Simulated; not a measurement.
**CH4ClNOSi: single points with varied inputs**

How do the results and run time of CH4ClNOSi respond when the settings are drawn wide?

Program: an electronic-structure code, Gaussian basis. Level of theory: the settings change from run to run. These are calculated values, not measurements.

### Step 1. The geometry

The geometry comes from an earlier relaxation with PBE0-D4 in a triple-zeta def2 set; it is a stationary point, not always the lowest conformer.

9 atoms, charge 0, spin multiplicity 1.

Atoms are counted from 1 here; the program's logs count them from 0.

Bond lengths: O1–C2 1.318 Å, O1–H6 0.969 Å, C2–N3 1.319 Å, C2–H7 1.087 Å, N3–Si4 1.994 Å, N3–H8 1.017 Å, Si4–Cl5 2.150 Å, Si4–H9 1.539 Å. Angles: C2–O1–H6 107.8°, O1–C2–N3 120.0°, O1–C2–H7 113.6°, N3–C2–H7 125.8°, C2–N3–Si4 93.5°, C2–N3–H8 111.4°, Si4–N3–H8 98.9°, N3–Si4–Cl5 95.9°, N3–Si4–H9 88.8°, Cl5–Si4–H9 95.4°.

Coordinates:

```mol
CH4ClNOSi
  3D, bonds by distance, orders not assigned

  9  8  0  0  0  0  0  0  0  0999 V2000
   -0.7957    0.8899    1.4272 O   0  0
   -0.1556    0.7043    0.2904 C   0  0
    1.0006    0.0693    0.2805 N   0  0
    0.1997   -1.6276   -0.3957 Si  0  0
    0.3412   -1.1219   -2.4804 Cl  0  0
   -0.2636    0.4960    2.1353 H   0  0
   -0.5955    1.2378   -0.5481 H   0  0
    1.5535    0.3185   -0.5353 H   0  0
   -1.1961   -1.0125   -0.1909 H   0  0
  1  2  8  0
  1  6  8  0
  2  3  8  0
  2  7  8  0
  3  4  8  0
  3  8  8  0
  4  5  8  0
  4  9  8  0
M  END
```

### Step 2. r2SCANh/aug-pcseg-2

This run has atoms shaken by 0.15 Å, a grid of angular degree 47.

File in.yaml:

```yaml
crystal:
  periodic: [false, false, false]
  atoms:
    - {symbol: O, position_ang: [-0.650305, 0.856472, 1.502284]}
    - {symbol: C, position_ang: [-0.198808, 0.552652, 0.437773]}
    - {symbol: N, position_ang: [1.461869, 0.577101, 0.167756]}
    - {symbol: Si, position_ang: [0.238107, -1.838407, -0.350438]}
    - {symbol: Cl, position_ang: [0.415609, -1.161784, -2.544032]}
    - {symbol: H, position_ang: [-0.322808, 0.631567, 2.478995]}
    - {symbol: H, position_ang: [-0.664726, 1.275151, -0.828066]}
    - {symbol: H, position_ang: [1.711316, 0.313988, -0.394069]}
    - {symbol: H, position_ang: [-1.406949, -0.900710, -0.169612]}
basis:
  gaussian: {orbitals: aug-pcseg-2, final_grid: {core_spheres: 20, valence_spheres: 16, degree: 47}}
hamiltonian: {xc: {name: r2SCANh}}
output: {forces: true}
```

The run is started by

```sh
dft run in.yaml --threads 4 --pin off --events-out ev --progress --plain --max-ram 10444MiB
```

The log of the run (excerpt; [...] marks lines left out):

```text
Functional definition: r2SCANh
  name "r2SCANh"
  cite "Bursch, Neugebauer, Ehlert & Grimme, J. Chem. Phys. 156, 134105 (2022) doi:10.1063/5.0086040"
  cite "Furness, Kaplan, Ning, Perdew & Sun, J. Phys. Chem. Lett. 11, 8208 (2020) doi:10.1021/acs.jpclett.0c02405"
  cite "Furness, Kaplan, Ning, Perdew & Sun, J. Phys. Chem. Lett. 11, 9248 (2020) doi:10.1021/acs.jpclett.0c03077"
  parent r2scan
[...]
1480 factors; their error is unknown
[...]
mean field -25024.99369514 eV, -919.6515557466 hartree, gradient 2.5e-5 eV, S^2 0.000000; 0 other end points of the search recorded, 0 dependent functions left out
[...]
reference -25024.99371835 eV, -919.6515565995 hartree; 28, 28 occupied and 302, 302 virtual orbitals, 1480 factors
Total energy: -25024.99371835 eV, -919.6515565995 hartree
Atom 0 at    -0.650305     0.856472     1.502284 Å, force    -2.261651     1.188949     7.557476 eV/Å
Atom 1 at    -0.198808     0.552652     0.437773 Å, force     7.141936     1.415027   -10.966229 eV/Å
Atom 2 at     1.461869     0.577101     0.167756 Å, force   -24.928015    18.723975    48.046131 eV/Å
Atom 3 at     0.238107    -1.838407    -0.350438 Å, force    -0.983680     2.190329    -1.277099 eV/Å
Atom 4 at     0.415609    -1.161784    -2.544032 Å, force    -0.150991    -0.496668     1.820635 eV/Å
Atom 5 at    -0.322808     0.631567     2.478995 Å, force    -0.070761     0.313164    -3.436764 eV/Å
Atom 6 at    -0.664726     1.275151    -0.828066 Å, force     0.696612    -2.148283     3.950012 eV/Å
Atom 7 at     1.711316     0.313988    -0.394069 Å, force    18.391912   -20.361107   -45.800951 eV/Å
Atom 8 at    -1.406949    -0.900710    -0.169612 Å, force     2.164638    -0.825386     0.106789 eV/Å
Dipole moment:    -0.431301     0.026729     0.825464 e Å
```

It took 14 s on 4 threads of Arm Neoverse V1, shared host; peak memory 1.3 GiB.

Largest force 57.275 eV/Å, dipole 4.48 D.

### Step 3. HSE06/ANO-RCC-VTZP

Options: charge -1, multiplicity 2, atoms shaken by 0.15 Å, finite nuclei, D3(BJ) dispersion, relativity set to none.

File in.yaml:

```yaml
crystal:
  periodic: [false, false, false]
  atoms:
    - {symbol: O, position_ang: [-0.888524, 0.901342, 1.300034]}
    - {symbol: C, position_ang: [-0.047653, 0.714365, 0.159162]}
    - {symbol: N, position_ang: [1.299528, 0.287905, 0.117428]}
    - {symbol: Si, position_ang: [-0.006505, -1.724275, -0.324905]}
    - {symbol: Cl, position_ang: [0.095181, -1.125681, -2.322801]}
    - {symbol: H, position_ang: [-0.339738, 0.546048, 2.247774]}
    - {symbol: H, position_ang: [-0.485573, 1.324723, -0.620414]}
    - {symbol: H, position_ang: [1.573449, 0.183663, -0.436190]}
    - {symbol: H, position_ang: [-0.793393, -0.718316, -0.295558]}
basis:
  gaussian: {orbitals: ANO-RCC-VTZP, nuclear_model: gaussian}
total_charge: -1
magnetization: {spin_polarized: true, initial_magnetization: 1}
hamiltonian: {xc: {name: HSE06}, dispersion: d3bj, pseudopotentials: {relativity: none}}
output: {forces: true}
```

The command is unchanged.

The log of the run (excerpt; [...] marks lines left out):

```text
Functional definition: HSE06
  name "HSE06"
  cite "Heyd, Scuseria & Ernzerhof, J. Chem. Phys. 118, 8207 (2003) doi:10.1063/1.1564060"
  cite "Krukau, Vydrov, Izmaylov & Scuseria, J. Chem. Phys. 125, 224106 (2006) doi:10.1063/1.2404663"
  cite "Heyd & Scuseria, J. Chem. Phys. 120, 7274 (2004) doi:10.1063/1.1668634"
  cite "Ernzerhof & Perdew, J. Chem. Phys. 109, 3313 (1998) doi:10.1063/1.476928"
  cite "Perdew, Burke & Ernzerhof, Phys. Rev. Lett. 77, 3865 (1996) doi:10.1103/PhysRevLett.77.3865"
  parent pbe
[...]
  # The whole range is PBE's own exchange, as in plane waves. The composition of these papers is wPBEh.
[...]
1625 factors; their error is unknown
114 factors; integrals over basis functions are off by at most 1.4e-6 eV
[...]
mean field -25003.23981059 eV, -918.8521152347 hartree, gradient 4.4e-6 eV, S^2 0.754870; 7 other end points of the search recorded, 0 dependent functions left out
[...]
WARN: the results are in doubt because the basis set is contracted for relativity, which is off
[...]
Total energy: -25003.41078143 eV, -918.8583982969 hartree
Atom 0 at    -0.888524     0.901342     1.300034 Å, force     4.647598    -1.432420     1.362584 eV/Å
Atom 1 at    -0.047653     0.714365     0.159162 Å, force     3.284475    -1.016366     1.650307 eV/Å
Atom 2 at     1.299528     0.287905     0.117428 Å, force   -35.904264    12.777473    64.942563 eV/Å
Atom 3 at    -0.006505    -1.724275    -0.324905 Å, force     3.581248    -5.466749     0.897087 eV/Å
Atom 4 at     0.095181    -1.125681    -2.322801 Å, force     0.705767     0.072550    -2.268233 eV/Å
Atom 5 at    -0.339738     0.546048     2.247774 Å, force    -1.766991     1.120540    -3.576748 eV/Å
Atom 6 at    -0.485573     1.324723    -0.620414 Å, force    -0.209318    -0.322324    -0.601835 eV/Å
Atom 7 at     1.573449     0.183663    -0.436190 Å, force    30.648055   -10.602690   -63.415325 eV/Å
Atom 8 at    -0.793393    -0.718316    -0.295558 Å, force    -4.986569     4.869985     1.009600 eV/Å
Dipole moment:    -0.073280     0.276151    -0.748260 e Å
In doubt: the basis set is contracted for relativity, which is off
```

Run time: 58 s. Hardware: 4 threads of Arm Neoverse V1, shared host; peak memory 1.5 GiB.

Largest force 75.299 eV/Å, ⟨S²⟩ 0.755. The log holds a warning on this run.

### Step 4. CAM-B3LYP/def2-TZVPD

Options: charge +1, multiplicity 2, high accuracy.

File in.yaml:

```yaml
crystal:
  periodic: [false, false, false]
  atoms:
    - {symbol: O, position_ang: [-0.795661, 0.889918, 1.427229]}
    - {symbol: C, position_ang: [-0.155556, 0.704282, 0.290362]}
    - {symbol: N, position_ang: [1.000582, 0.069250, 0.280482]}
    - {symbol: Si, position_ang: [0.199746, -1.627587, -0.395726]}
    - {symbol: Cl, position_ang: [0.341162, -1.121917, -2.480407]}
    - {symbol: H, position_ang: [-0.263650, 0.495958, 2.135291]}
    - {symbol: H, position_ang: [-0.595460, 1.237802, -0.548116]}
    - {symbol: H, position_ang: [1.553536, 0.318513, -0.535334]}
    - {symbol: H, position_ang: [-1.196099, -1.012519, -0.190879]}
basis:
  gaussian: {orbitals: def2-TZVPD}
total_charge: 1
magnetization: {spin_polarized: true, initial_magnetization: 1}
hamiltonian: {xc: {name: CAM-B3LYP}}
accuracy: high
output: {forces: true}
```

Launched as before.

The log of the run (excerpt; [...] marks lines left out):

```text
Functional definition: CAM-B3LYP
  name "CAM-B3LYP"
  cite "Yanai, Tew & Handy, Chem. Phys. Lett. 393, 51 (2004) doi:10.1016/j.cplett.2004.06.011"
  cite "Iikura, Tsuneda, Yanai & Hirao, J. Chem. Phys. 115, 3540 (2001) doi:10.1063/1.1383587"
  cite "Becke, Phys. Rev. A 38, 3098 (1988) doi:10.1103/PhysRevA.38.3098"
  cite "Lee, Yang & Parr, Phys. Rev. B 37, 785 (1988) doi:10.1103/PhysRevB.37.785"
  cite "Vosko, Wilk & Nusair, Can. J. Phys. 58, 1200 (1980) doi:10.1139/p80-159"
[...]
  # Exact exchange under (alpha + beta erf(omega r))/r, Becke's under what is left of 1/r.
[...]
3930 factors; integrals over basis functions are off by at most 4.0e-9 eV
711 factors; integrals over basis functions are off by at most 2.4e-9 eV
[...]
mean field -25032.10019740 eV, -919.9127148875 hartree, gradient 5.0e-8 eV, S^2 0.756450; 0 other end points of the search recorded, 0 dependent functions left out
[...]
Total energy: -25032.10021955 eV, -919.9127157015 hartree
Atom 0 at    -0.795661     0.889918     1.427229 Å, force     0.552426    -0.547499    -1.891652 eV/Å
Atom 1 at    -0.155556     0.704282     0.290362 Å, force    -0.099746     1.788781     2.049316 eV/Å
Atom 2 at     1.000582     0.069250     0.280482 Å, force    -0.652179    -1.505738    -0.692911 eV/Å
Atom 3 at     0.199746    -1.627587    -0.395726 Å, force    -0.473166     2.313218    -1.652366 eV/Å
Atom 4 at     0.341162    -1.121917    -2.480407 Å, force     0.208095    -0.891945     1.483878 eV/Å
Atom 5 at    -0.263650     0.495958     2.135291 Å, force     0.025622    -0.024972     0.517428 eV/Å
Atom 6 at    -0.595460     1.237802    -0.548116 Å, force    -0.021913     0.076886    -0.022080 eV/Å
Atom 7 at     1.553536     0.318513    -0.535334 Å, force     0.192550     0.172031    -0.049687 eV/Å
Atom 8 at    -1.196099    -1.012519    -0.190879 Å, force     0.268310    -1.380763     0.258073 eV/Å
Dipole moment:     0.034119     0.053645     0.641016 e Å
```

Wall time 33 s (4 threads of Arm Neoverse V1, shared host); peak memory 2.3 GiB.

Largest force 2.882 eV/Å, ⟨S²⟩ 0.756.

### Step 5. wB97/def2-mTZVP

Edit in.yaml of step 4 so:

```diff
@@ -13,7 +13,4 @@
 basis:
-  gaussian: {orbitals: def2-TZVPD}
-total_charge: 1
-magnetization: {spin_polarized: true, initial_magnetization: 1}
-hamiltonian: {xc: {name: CAM-B3LYP}}
-accuracy: high
+  gaussian: {orbitals: def2-mTZVP}
+hamiltonian: {xc: {name: wB97}}
 output: {forces: true}
```

Same command.

The log of the run (excerpt; [...] marks lines left out):

```text
Functional definition: wB97
  name "wB97"
  cite "Chai & Head-Gordon, J. Chem. Phys. 128, 084106 (2008) doi:10.1063/1.2834918"
  cite "Becke, J. Chem. Phys. 107, 8554 (1997) doi:10.1063/1.475007"
[...]
  # The coefficients of nought are those of the uniform gas.
[...]
      + integral(e_c_pw_opposite_spin*poly(b97_u_opposite, 1, cos1, cos2, cos3, cos4))
1093 factors; their error is unknown
398 factors; integrals over basis functions are off by at most 1.8e-5 eV
[...]
mean field -25039.54235516 eV, -920.1862091409 hartree, gradient 3.3e-5 eV, S^2 0.000000; 0 other end points of the search recorded, 0 dependent functions left out
[...]
reference -25039.54234576 eV, -920.1862087952 hartree; 28, 28 occupied and 90, 90 virtual orbitals, 1093 factors
Total energy: -25039.54234576 eV, -920.1862087952 hartree
Atom 0 at    -0.795661     0.889918     1.427229 Å, force    -0.223652    -0.001311    -0.045818 eV/Å
Atom 1 at    -0.155556     0.704282     0.290362 Å, force     0.358918     0.204941    -0.025631 eV/Å
Atom 2 at     1.000582     0.069250     0.280482 Å, force    -0.102549     0.223212    -0.043830 eV/Å
Atom 3 at     0.199746    -1.627587    -0.395726 Å, force    -0.260811    -0.558364     0.202188 eV/Å
Atom 4 at     0.341162    -1.121917    -2.480407 Å, force     0.012715     0.145072    -0.105225 eV/Å
Atom 5 at    -0.263650     0.495958     2.135291 Å, force     0.110387    -0.063315     0.150326 eV/Å
Atom 6 at    -0.595460     1.237802    -0.548116 Å, force    -0.014974     0.014636    -0.053221 eV/Å
Atom 7 at     1.553536     0.318513    -0.535334 Å, force     0.058617     0.128457    -0.021320 eV/Å
Atom 8 at    -1.196099    -1.012519    -0.190879 Å, force     0.061349    -0.093329    -0.057469 eV/Å
Dipole moment:    -0.018828     0.646019     0.562660 e Å
```

Wall time 3.4 s (4 threads of Arm Neoverse V1, shared host).

Largest force 0.649 eV/Å, dipole 4.12 D.

(Continued in part 2 of 2.)
